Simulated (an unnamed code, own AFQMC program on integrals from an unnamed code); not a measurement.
# TiH₂O (singlet): quantum Monte Carlo beside coupled cluster at distance Ti1–O2 = 2.216 Å, def2-SVP

Aim: compute TiH₂O (singlet) with auxiliary-field quantum Monte Carlo on the same integrals as coupled cluster, and set the energies side by side.

Method: def2-SVP, frozen cores; program: unnamed code, Gaussian basis, and an in-house AFQMC program on its integrals; all values are calculated.

The runs, in order: PBE (unrestricted); CCSD(T) on RHF; r2SCAN (unrestricted); CCSDT(Q) on RHF; PBE0 (unrestricted); B3LYP (unrestricted); wB97M-V (unrestricted); B2PLYP (unrestricted); Phaseless AFQMC, CISD trial on RHF; UHF; CCSD(T) on UHF; CCSDT(Q) on UHF; Phaseless AFQMC, CISD trial on UHF.

9 further runs of the same task are left out: 9 that didn't finish.

## (1) The system

The geometry derives from a PBE0/def2-TZVP stationary point (not a proven minimum). One bond is set to the value named and the two fragments are kept rigid.

4 atoms, charge 0, spin multiplicity 1.

Atoms are counted from 1 here; the program's logs count them from 0.

Bond lengths: Ti1–O2 2.216 Å, O2–H3 0.981 Å, O2–H4 0.981 Å. Angles: Ti1–O2–H3 103.2°, Ti1–O2–H4 103.2°, H3–O2–H4 106.9°.

## (2) PBE (unrestricted)

The input, in.yaml:

```yaml
crystal:
  periodic: [false, false, false]
  atoms:
    - {symbol: Ti, position_ang: [0.019492, 0.000000, 0.612740]}
    - {symbol: O, position_ang: [-0.110551, 0.000000, -1.599441]}
    - {symbol: H, position_ang: [0.414588, 0.787859, -1.855247]}
    - {symbol: H, position_ang: [0.414587, -0.787859, -1.855247]}
basis:
  gaussian: {orbitals: def2-SVP}
magnetization: {spin_polarized: true, initial_magnetization: 0}
hamiltonian: {xc: {name: PBE}}
output: {orbitals: {seedname: orbitals}}
```

Launch:

```console
dft run in.yaml --threads 1 --pin off --events-out ev --progress --plain --max-ram 8192MiB --backend cpu
```

Output:

```text
Functional definition: PBE
  name "PBE"
  cite "Perdew, Burke & Ernzerhof, Phys. Rev. Lett. 77, 3865 (1996) doi:10.1103/PhysRevLett.77.3865"
  parent pbe
  parameter kappa = 0.804
  parameter beta = 0.06672455060314922
  exchange = pbe_x(kappa = kappa, mu = beta*pi^2/3)
  correlation = pbe_c(beta = beta)
639 factors; their error is unknown
mean field evaluation 1: about -25156.7626 eV, gradient 5.2e1 eV
mean field evaluation 2: about -25109.6894 eV, gradient 9.2e1 eV
mean field evaluation 4: about -25143.6433 eV, gradient 4.4e1 eV
mean field evaluation 8: about -25174.2632 eV, gradient 2.5e1 eV
mean field evaluation 16: about -25177.2190 eV, gradient 6.4e-2 eV
mean field evaluation 32: about -25178.3307 eV, gradient 8.5e-2 eV
mean field evaluation 64: about -25177.1861 eV, gradient 2.4e-1 eV
mean field evaluation 96: about -25178.3553 eV, gradient 1.2e0 eV
mean field evaluation 128: about -25178.2586 eV, gradient 1.6e0 eV
mean field evaluation 160: about -25178.3491 eV, gradient 1.9e-2 eV
mean field evaluation 192: about -25177.7438 eV, gradient 5.0e0 eV
mean field evaluation 224: about -25178.3477 eV, gradient 5.2e-2 eV
mean field evaluation 256: about -25178.3477 eV, gradient 1.8e-1 eV
mean field -25178.35140095 eV, -925.2873474855 hartree, gradient 4.5e-6 eV, S^2 1.086884; 12 other end points of the search recorded, 0 dependent functions left out
reference -25178.35144528 eV, -925.2873491144 hartree; 16, 16 occupied and 39, 39 virtual orbitals, 639 factors
Total energy: -25178.35144528 eV, -925.2873491144 hartree
```

Wall time 41 s (1 thread of AMD EPYC 7R13 (Zen 3), shared host); peak memory 1.6 GiB.

From the report: ⟨S²⟩ of the determinant 1.087 (pure singlet: 0.00). The determinant is far from a pure spin state, so its energy mixes those of several spin states (harmless only where they are near-degenerate, as at dissociation).

## (3) CCSD(T) on RHF

in.yaml: that of step 2 with these lines changed.

```diff
@@ -9,4 +9,3 @@
   gaussian: {orbitals: def2-SVP}
-magnetization: {spin_polarized: true, initial_magnetization: 0}
-hamiltonian: {xc: {name: PBE}}
-output: {orbitals: {seedname: orbitals}}
+magnetization: {spin_polarized: false}
+correlation: {method: ccsd_t, electrons: outside_noble_gas, hamiltonian_folder: ham}
```

Launch:

```console
dft run in.yaml --threads 1 --pin off --events-out ev --progress --plain --max-ram 24576MiB --backend cuda --devices 0, --max-vram 18GiB
```

Output (excerpt; [...] marks lines left out):

```text
Functional definition: HF
  name "HF"
  cite "Fock, Z. Phys. 61, 126 (1930) doi:10.1007/BF01340294"
  parent pbe
[...]
582 factors; integrals over basis functions are off by at most 8.9e-4 eV
[...]
mean field -25148.05240579 eV, -924.1738799507 hartree, gradient 2.8e-6 eV, S^2 0.000000; 15 other end points of the search recorded, 0 dependent functions left out; unrestricted orbitals would lower it
[...]
determinant -25148.05240579 eV, -924.1738799507 hartree, with singles and doubles -25155.70457458 eV, -924.4550919667 hartree
determinant -25148.04649741 eV, -924.1736628217 hartree, with singles and doubles -25155.69402417 eV, -924.4547042463 hartree
determinant -25147.86242847 eV, -924.1668984130 hartree, with singles and doubles -25155.63074796 eV, -924.4523788885 hartree
determinant -25146.73760520 eV, -924.1255619201 hartree, with singles and doubles -25154.48479667 eV, -924.4102659554 hartree
[...]
determinant -25148.04649741 eV, -924.1736628217 hartree, with singles and doubles -25155.78887428 eV, -924.4581899236 hartree
determinant -25147.86242847 eV, -924.1668984130 hartree, with singles and doubles -25155.81972152 eV, -924.4593235387 hartree
unrestricted determinant -25149.47358346 eV, -924.2261072666 hartree, S^2 1.0168
10 core orbitals not correlated: weight in the atoms' cores, before any rotation towards them, 0.997 or more for the frozen orbitals, at most 0.002 for the correlated occupied ones
reference -25148.05240579 eV, -924.1738799507 hartree; 6, 6 occupied and 39, 39 virtual orbitals, 582 factors
second order -6.77808672 eV of doubles, -0.00000000 eV of singles
cycle   1  -7.75789439 eV  change    1.6e-6 eV  update   5.7e-6
[...]
cycle   9  -7.75788299 eV  change    8.3e-7 eV  update   1.2e-6
perturbative correction -0.25877095 eV, -0.0095096571 hartree
WARN: the results are in doubt because among natural orbitals the method converges to other amplitudes
Total energy: -25156.06905974 eV, -924.4684865493 hartree
In doubt: among natural orbitals the method converges to other amplitudes
```

Run time: 71 s. Hardware: 1 × NVIDIA H100 80GB HBM3 with 1 thread of AMD EPYC 7R13 (Zen 3), shared host; peak host memory 1.6 GiB.

From the report: correlation -8.0167 eV; T1 0.092; largest double amplitude 0.35. The program marks this result as in doubt; its last lines say why.

This run also writes the integrals to the folder ham.

## (4) r2SCAN (unrestricted)

in.yaml: that of step 3 with these lines changed.

```diff
@@ -9,3 +9,3 @@
   gaussian: {orbitals: def2-SVP}
-magnetization: {spin_polarized: false}
-correlation: {method: ccsd_t, electrons: outside_noble_gas, hamiltonian_folder: ham}
+magnetization: {spin_polarized: true, initial_magnetization: 0}
+hamiltonian: {xc: {name: r2SCAN}}
```

Launch:

```console
dft run in.yaml --threads 1 --pin off --events-out ev --progress --plain --max-ram 8192MiB --backend cpu
```

Output (excerpt; [...] marks lines left out):

```text
Functional definition: r2SCAN
  name "r2SCAN"
  cite "Furness, Kaplan, Ning, Perdew & Sun, J. Phys. Chem. Lett. 11, 8208 (2020) doi:10.1021/acs.jpclett.0c02405"
  cite "Furness, Kaplan, Ning, Perdew & Sun, J. Phys. Chem. Lett. 11, 9248 (2020) doi:10.1021/acs.jpclett.0c03077"
  parent r2scan
[...]
639 factors; their error is unknown
[...]
mean field -25184.74520994 eV, -925.5223156318 hartree, gradient 4.7e-6 eV, S^2 1.252324; 14 other end points of the search recorded, 0 dependent functions left out
reference -25184.74525756 eV, -925.5223173817 hartree; 16, 16 occupied and 39, 39 virtual orbitals, 639 factors
Total energy: -25184.74525756 eV, -925.5223173817 hartree
```

Run time: 100 s. Hardware: 1 thread of AMD EPYC 7R13 (Zen 3), shared host; peak memory 1.6 GiB.

From the report: ⟨S²⟩ of the determinant 1.252 (pure singlet: 0.00). The determinant is far from a pure spin state, so its energy mixes those of several spin states (harmless only where they are near-degenerate, as at dissociation).

## (5) CCSDT(Q) on RHF

in.yaml: that of step 4 with these lines changed.

```diff
@@ -9,3 +9,3 @@
   gaussian: {orbitals: def2-SVP}
-magnetization: {spin_polarized: true, initial_magnetization: 0}
-hamiltonian: {xc: {name: r2SCAN}}
+magnetization: {spin_polarized: false}
+correlation: {method: ccsdt_q, electrons: outside_noble_gas}
```

Launch:

```console
dft run in.yaml --threads 1 --pin off --events-out ev --progress --plain --max-ram 24576MiB --backend cuda --devices 0, --max-vram 18GiB
```

Output (excerpt; [...] marks lines left out):

```text
Functional definition: HF
  name "HF"
  cite "Fock, Z. Phys. 61, 126 (1930) doi:10.1007/BF01340294"
  parent pbe
[...]
1052 factors; integrals over basis functions are off by at most 1.6e-7 eV
[...]
mean field -25148.05246156 eV, -924.1738820003 hartree, gradient 2.8e-6 eV, S^2 0.000000; 15 other end points of the search recorded, 0 dependent functions left out; unrestricted orbitals would lower it
[...]
determinant -25148.05246156 eV, -924.1738820003 hartree, with singles and doubles -25155.70469319 eV, -924.4550963258 hartree
determinant -25148.04655833 eV, -924.1736650603 hartree, with singles and doubles -25155.69414626 eV, -924.4547087330 hartree
determinant -25147.86248979 eV, -924.1669006664 hartree, with singles and doubles -25155.63086152 eV, -924.4523830617 hartree
determinant -25146.73766203 eV, -924.1255640086 hartree, with singles and doubles -25154.48488014 eV, -924.4102690229 hartree
determinant -25148.05246156 eV, -924.1738820003 hartree, with singles and doubles -25155.81035845 eV, -924.4589794525 hartree
determinant -25148.04655833 eV, -924.1736650603 hartree, with no singles and doubles
determinant -25147.86248979 eV, -924.1669006664 hartree, with singles and doubles -25155.81984949 eV, -924.4593282415 hartree
[...]
unrestricted determinant -25149.47364704 eV, -924.2261096031 hartree, S^2 1.0169
10 core orbitals not correlated: weight in the atoms' cores, before any rotation towards them, 0.997 or more for the frozen orbitals, at most 0.002 for the correlated occupied ones
reference -25148.05246156 eV, -924.1738820003 hartree; 6, 6 occupied and 39, 39 virtual orbitals, 1052 factors
second order -6.77818036 eV of doubles, -0.00000000 eV of singles
cycle   1  -7.11207054 eV  change   -3.3e-1 eV  update   9.6e-2
[...]
cycle 219  -8.12742884 eV  change   -8.3e-7 eV  update   4.5e-7
perturbative correction -0.16340285 eV, -0.0060049440 hartree
WARN: these amplitudes may be one of several solutions (largest doubles amplitude 1.44, level shift 0.00 eV)
Total energy: -25156.34329326 eV, -924.4785644452 hartree
```

Wall time 1.7 min (1 × NVIDIA H100 80GB HBM3 with 1 thread of AMD EPYC 7R13 (Zen 3), shared host); peak host memory 1.6 GiB.

From the report: correlation -8.2908 eV; T1 0.313; largest double amplitude 1.44. The report flags that the cluster equations may have other roots.

## (6) PBE0 (unrestricted)

in.yaml: that of step 5 with these lines changed.

```diff
@@ -9,3 +9,4 @@
   gaussian: {orbitals: def2-SVP}
-magnetization: {spin_polarized: false}
-correlation: {method: ccsdt_q, electrons: outside_noble_gas}
+magnetization: {spin_polarized: true, initial_magnetization: 0}
+hamiltonian: {xc: {name: PBE0}}
+output: {orbitals: {seedname: orbitals}}
```

Launch:

```console
dft run in.yaml --threads 1 --pin off --events-out ev --progress --plain --max-ram 8192MiB --backend cpu
```

Output (excerpt; [...] marks lines left out):

```text
Functional definition: PBE0
  name "PBE0"
  cite "Adamo & Barone, J. Chem. Phys. 110, 6158 (1999) doi:10.1063/1.478522"
  cite "Perdew, Burke & Ernzerhof, Phys. Rev. Lett. 77, 3865 (1996) doi:10.1103/PhysRevLett.77.3865"
  parent pbe
[...]
582 factors; integrals over basis functions are off by at most 8.9e-4 eV
[...]
mean field -25179.25882116 eV, -925.3206945630 hartree, gradient 9.0e-6 eV, S^2 1.020580; 11 other end points of the search recorded, 0 dependent functions left out
reference -25179.25885446 eV, -925.3206957869 hartree; 16, 16 occupied and 39, 39 virtual orbitals, 582 factors
Total energy: -25179.25885446 eV, -925.3206957869 hartree
```

Wall time 57 s (1 thread of AMD EPYC 7R13 (Zen 3), shared host); peak memory 1.6 GiB.

From the report: ⟨S²⟩ of the determinant 1.021 (pure singlet: 0.00). The determinant is far from a pure spin state, so its energy mixes those of several spin states (harmless only where they are near-degenerate, as at dissociation).

## (7) B3LYP (unrestricted)

in.yaml: that of step 6 with these lines changed.

```diff
@@ -10,3 +10,2 @@
 magnetization: {spin_polarized: true, initial_magnetization: 0}
-hamiltonian: {xc: {name: PBE0}}
-output: {orbitals: {seedname: orbitals}}
+hamiltonian: {xc: {name: B3LYP}}
```

The command is unchanged.

Output (excerpt; [...] marks lines left out):

```text
Functional definition: B3LYP
  name "B3LYP"
  cite "Stephens, Devlin, Chabalowski & Frisch, J. Phys. Chem. 98, 11623 (1994) doi:10.1021/j100096a001"
  cite "Becke, Phys. Rev. A 38, 3098 (1988) doi:10.1103/PhysRevA.38.3098"
  cite "Lee, Yang & Parr, Phys. Rev. B 37, 785 (1988) doi:10.1103/PhysRevB.37.785"
  cite "Vosko, Wilk & Nusair, Can. J. Phys. 58, 1200 (1980) doi:10.1139/p80-159"
[...]
582 factors; integrals over basis functions are off by at most 8.9e-4 eV
[...]
mean field -25187.57868508 eV, -925.6264439226 hartree, gradient 2.7e-6 eV, S^2 1.008488; 7 other end points of the search recorded, 0 dependent functions left out
reference -25187.57889306 eV, -925.6264515658 hartree; 16, 16 occupied and 39, 39 virtual orbitals, 582 factors
Total energy: -25187.57889306 eV, -925.6264515658 hartree
```

Wall time 57 s (1 thread of AMD EPYC 7R13 (Zen 3), shared host); peak memory 1.6 GiB.

From the report: ⟨S²⟩ of the determinant 1.008 (pure singlet: 0.00). The determinant is far from a pure spin state, so its energy mixes those of several spin states (harmless only where they are near-degenerate, as at dissociation).

## (8) wB97M-V (unrestricted)

in.yaml: that of step 7 with these lines changed.

```diff
@@ -10,2 +10,3 @@
 magnetization: {spin_polarized: true, initial_magnetization: 0}
-hamiltonian: {xc: {name: B3LYP}}
+hamiltonian: {xc: {name: wB97M-V}}
+output: {orbitals: {seedname: orbitals}}
```

Launched as before.

Output (excerpt; [...] marks lines left out):

```text
Functional definition: wB97M-V
  name "wB97M-V"
  cite "Mardirossian & Head-Gordon, J. Chem. Phys. 144, 214110 (2016) doi:10.1063/1.4952647"
  cite "Becke, J. Chem. Phys. 107, 8554 (1997) doi:10.1063/1.475007"
  cite "Vydrov & Van Voorhis, J. Chem. Phys. 133, 244103 (2010) doi:10.1063/1.3521275"
  # Of w^i u^j: cxij and so on, Table III.
[...]
  gx(w, u) = 1 - cx + cx01*u + cx10*w
  gss(w, u) = css00 + css04*u^4 + css10*w + css20*w^2 + css43*w^4*u^3
  gos(w, u) = cos00 + cos10*w + (cos20 + cos21*u)*w^2 + (cos60 + cos61*u)*w^6
[...]
      + integral(e_c_pw_mod_opposite_spin*gos(b97_w_opposite, b97_u_opposite)) + vv10(b, c)
582 factors; integrals over basis functions are off by at most 8.9e-4 eV
127 factors; integrals over basis functions are off by at most 3.0e-4 eV
[...]
mean field -25184.80289351 eV, -925.5244354638 hartree, gradient 4.9e-6 eV, S^2 1.001636; 9 other end points of the search recorded, 0 dependent functions left out
reference -25184.80294308 eV, -925.5244372857 hartree; 16, 16 occupied and 39, 39 virtual orbitals, 582 factors
Total energy: -25184.80294308 eV, -925.5244372857 hartree
```

It took 4.2 min on 1 thread of AMD EPYC 7R13 (Zen 3), shared host; peak memory 1.6 GiB.

From the report: ⟨S²⟩ of the determinant 1.002 (pure singlet: 0.00). The determinant is far from a pure spin state, so its energy mixes those of several spin states (harmless only where they are near-degenerate, as at dissociation).

## (9) B2PLYP (unrestricted)

in.yaml: that of step 8 with these lines changed.

```diff
@@ -10,3 +10,3 @@
 magnetization: {spin_polarized: true, initial_magnetization: 0}
-hamiltonian: {xc: {name: wB97M-V}}
-output: {orbitals: {seedname: orbitals}}
+hamiltonian: {xc: {name: B2PLYP}}
+correlation: {electrons: outside_noble_gas}
```

Same command.

Output (excerpt; [...] marks lines left out):

```text
Functional definition: B2PLYP
  name "B2PLYP"
  cite "Grimme, J. Chem. Phys. 124, 034108 (2006) doi:10.1063/1.2148954"
  cite "Becke, Phys. Rev. A 38, 3098 (1988) doi:10.1103/PhysRevA.38.3098"
  cite "Lee, Yang & Parr, Phys. Rev. B 37, 785 (1988) doi:10.1103/PhysRevB.37.785"
[...]
582 factors; integrals over basis functions are off by at most 8.9e-4 eV
[...]
mean field -25176.09613552 eV, -925.2044680096 hartree, gradient 9.2e-10 eV, S^2 1.003886; 9 other end points of the search recorded, 0 dependent functions left out
10 core orbitals not correlated: weight in the atoms' cores, before any rotation towards them, 0.999 or more for the frozen orbitals, at most 0.002 for the correlated occupied ones
reference -25176.09626444 eV, -925.2044727470 hartree; 6, 6 occupied and 39, 39 virtual orbitals, 582 factors
second order -8.18591282 eV of doubles, -0.00000000 eV of singles
Total energy: -25178.30646090 eV, -925.2856959689 hartree
```

Run time: 74 s. Hardware: 1 thread of AMD EPYC 7R13 (Zen 3), shared host; peak memory 1.6 GiB.

From the report: ⟨S²⟩ of the determinant 1.004 (pure singlet: 0.00). The determinant is far from a pure spin state, so its energy mixes those of several spin states (harmless only where they are near-degenerate, as at dissociation).

## (10) Phaseless AFQMC, CISD trial on RHF

It reads the integrals that the CCSD(T) run on this determinant wrote.

Launch:

```console
afqmc ham --method phaseless --trial cisd --walkers 4000 --populations 20 --least-time 60 --time-step 0.005 --steps-per-block 50 --equilibration-blocks 40 --max-blocks 4000 --target-error 0.00021 --factor-cut 1e-05 --seed 1060 --release-times 0.24,0.6,1.2,2,3,4.2 --release-step 0.04 --release-every 3 --taylor-order 6
```

Output:

```text
orbitals 45  electrons 6 6  factors 382 of 582
reference energy -924.17387995 Eh
Error: the cluster equations did not converge
```

No energy. The run doesn't count as converged. Caveats: other amplitudes.

## (11) UHF

in.yaml: that of step 9 with these lines changed.

```diff
@@ -10,3 +10,3 @@
 magnetization: {spin_polarized: true, initial_magnetization: 0}
-hamiltonian: {xc: {name: B2PLYP}}
-correlation: {electrons: outside_noble_gas}
+hamiltonian: {xc: hf}
+output: {orbitals: {seedname: orbitals}}
```

Launch:

```console
dft run in.yaml --threads 1 --pin off --events-out ev --progress --plain --max-ram 24576MiB --backend cuda --devices 0, --max-vram 18GiB
```

Output (excerpt; [...] marks lines left out):

```text
Functional definition: HF
  name "HF"
  cite "Fock, Z. Phys. 61, 126 (1930) doi:10.1007/BF01340294"
  parent pbe
[...]
582 factors; integrals over basis functions are off by at most 8.9e-4 eV
[...]
mean field -25149.47358346 eV, -924.2261072667 hartree, gradient 4.9e-6 eV, S^2 1.016836; 13 other end points of the search recorded, 0 dependent functions left out
reference -25149.47358346 eV, -924.2261072667 hartree; 16, 16 occupied and 39, 39 virtual orbitals, 582 factors
Total energy: -25149.47358346 eV, -924.2261072667 hartree
```

Wall time 23 s (1 × NVIDIA H100 80GB HBM3 with 1 thread of AMD EPYC 7R13 (Zen 3), shared host); peak host memory 1.6 GiB.

From the report: ⟨S²⟩ of the determinant 1.017 (pure singlet: 0.00). The determinant is far from a pure spin state, so its energy mixes those of several spin states (harmless only where they are near-degenerate, as at dissociation).

## (12) CCSD(T) on UHF

in.yaml: that of step 11 with these lines changed.

```diff
@@ -10,3 +10,2 @@
 magnetization: {spin_polarized: true, initial_magnetization: 0}
-hamiltonian: {xc: hf}
-output: {orbitals: {seedname: orbitals}}
+correlation: {method: ccsd_t, electrons: outside_noble_gas, hamiltonian_folder: ham}
```

Launched as before.

Output (excerpt; [...] marks lines left out):

```text
Functional definition: HF
  name "HF"
  cite "Fock, Z. Phys. 61, 126 (1930) doi:10.1007/BF01340294"
  parent pbe
[...]
582 factors; integrals over basis functions are off by at most 8.9e-4 eV
[...]
mean field -25149.47358346 eV, -924.2261072667 hartree, gradient 1.4e-9 eV, S^2 1.016837; 49 other end points of the search recorded, 0 dependent functions left out
determinant -25149.47358346 eV, -924.2261072667 hartree, with singles and doubles -25156.79791075 eV, -924.4952713300 hartree
determinant -25149.46825525 eV, -924.2259114586 hartree, with singles and doubles -25156.79880420 eV, -924.4953041635 hartree
determinant -25149.46400670 eV, -924.2257553272 hartree, with singles and doubles -25156.79029099 eV, -924.4949913091 hartree
determinant -25149.44203012 eV, -924.2249477029 hartree, with singles and doubles -25156.75801328 eV, -924.4938051250 hartree
[...]
determinant -25148.04649741 eV, -924.1736628217 hartree, with singles and doubles -25155.69080817 eV, -924.4545860607 hartree
determinant -25147.86242847 eV, -924.1668984130 hartree, with singles and doubles -25155.62556620 eV, -924.4521884626 hartree
10 core orbitals not correlated: weight in the atoms' cores, before any rotation towards them, 0.998 or more for the frozen orbitals, at most 0.003 for the correlated occupied ones
reference -25149.47358346 eV, -924.2261072667 hartree; 6, 6 occupied and 39, 39 virtual orbitals, 582 factors
second order -6.59784863 eV of doubles, -0.00000000 eV of singles
cycle   1  -7.60649870 eV  change   -1.9e-6 eV  update   8.7e-6
[...]
cycle   6  -7.60648938 eV  change    3.5e-6 eV  update   4.8e-6
perturbative correction -0.24047636 eV, -0.0088373434 hartree
WARN: the results are in doubt because among natural orbitals full CI differs from the method by +1.502 eV
Total energy: -25157.32054921 eV, -924.5144779390 hartree
In doubt: among natural orbitals full CI differs from the method by +1.502 eV
```

It took 3.1 min on 1 × NVIDIA H100 80GB HBM3 with 1 thread of AMD EPYC 7R13 (Zen 3), shared host; peak host memory 1.6 GiB.

From the report: ⟨S²⟩ of the determinant 1.017 (pure singlet: 0.00); correlation -7.8470 eV; T1 0.025; largest double amplitude 0.54. The determinant is far from a pure spin state, so its energy mixes those of several spin states (harmless only where they are near-degenerate, as at dissociation). Mind the lines of doubt at the end of the log.

This run also writes the integrals to the folder ham.

[end of part 1 of 2]
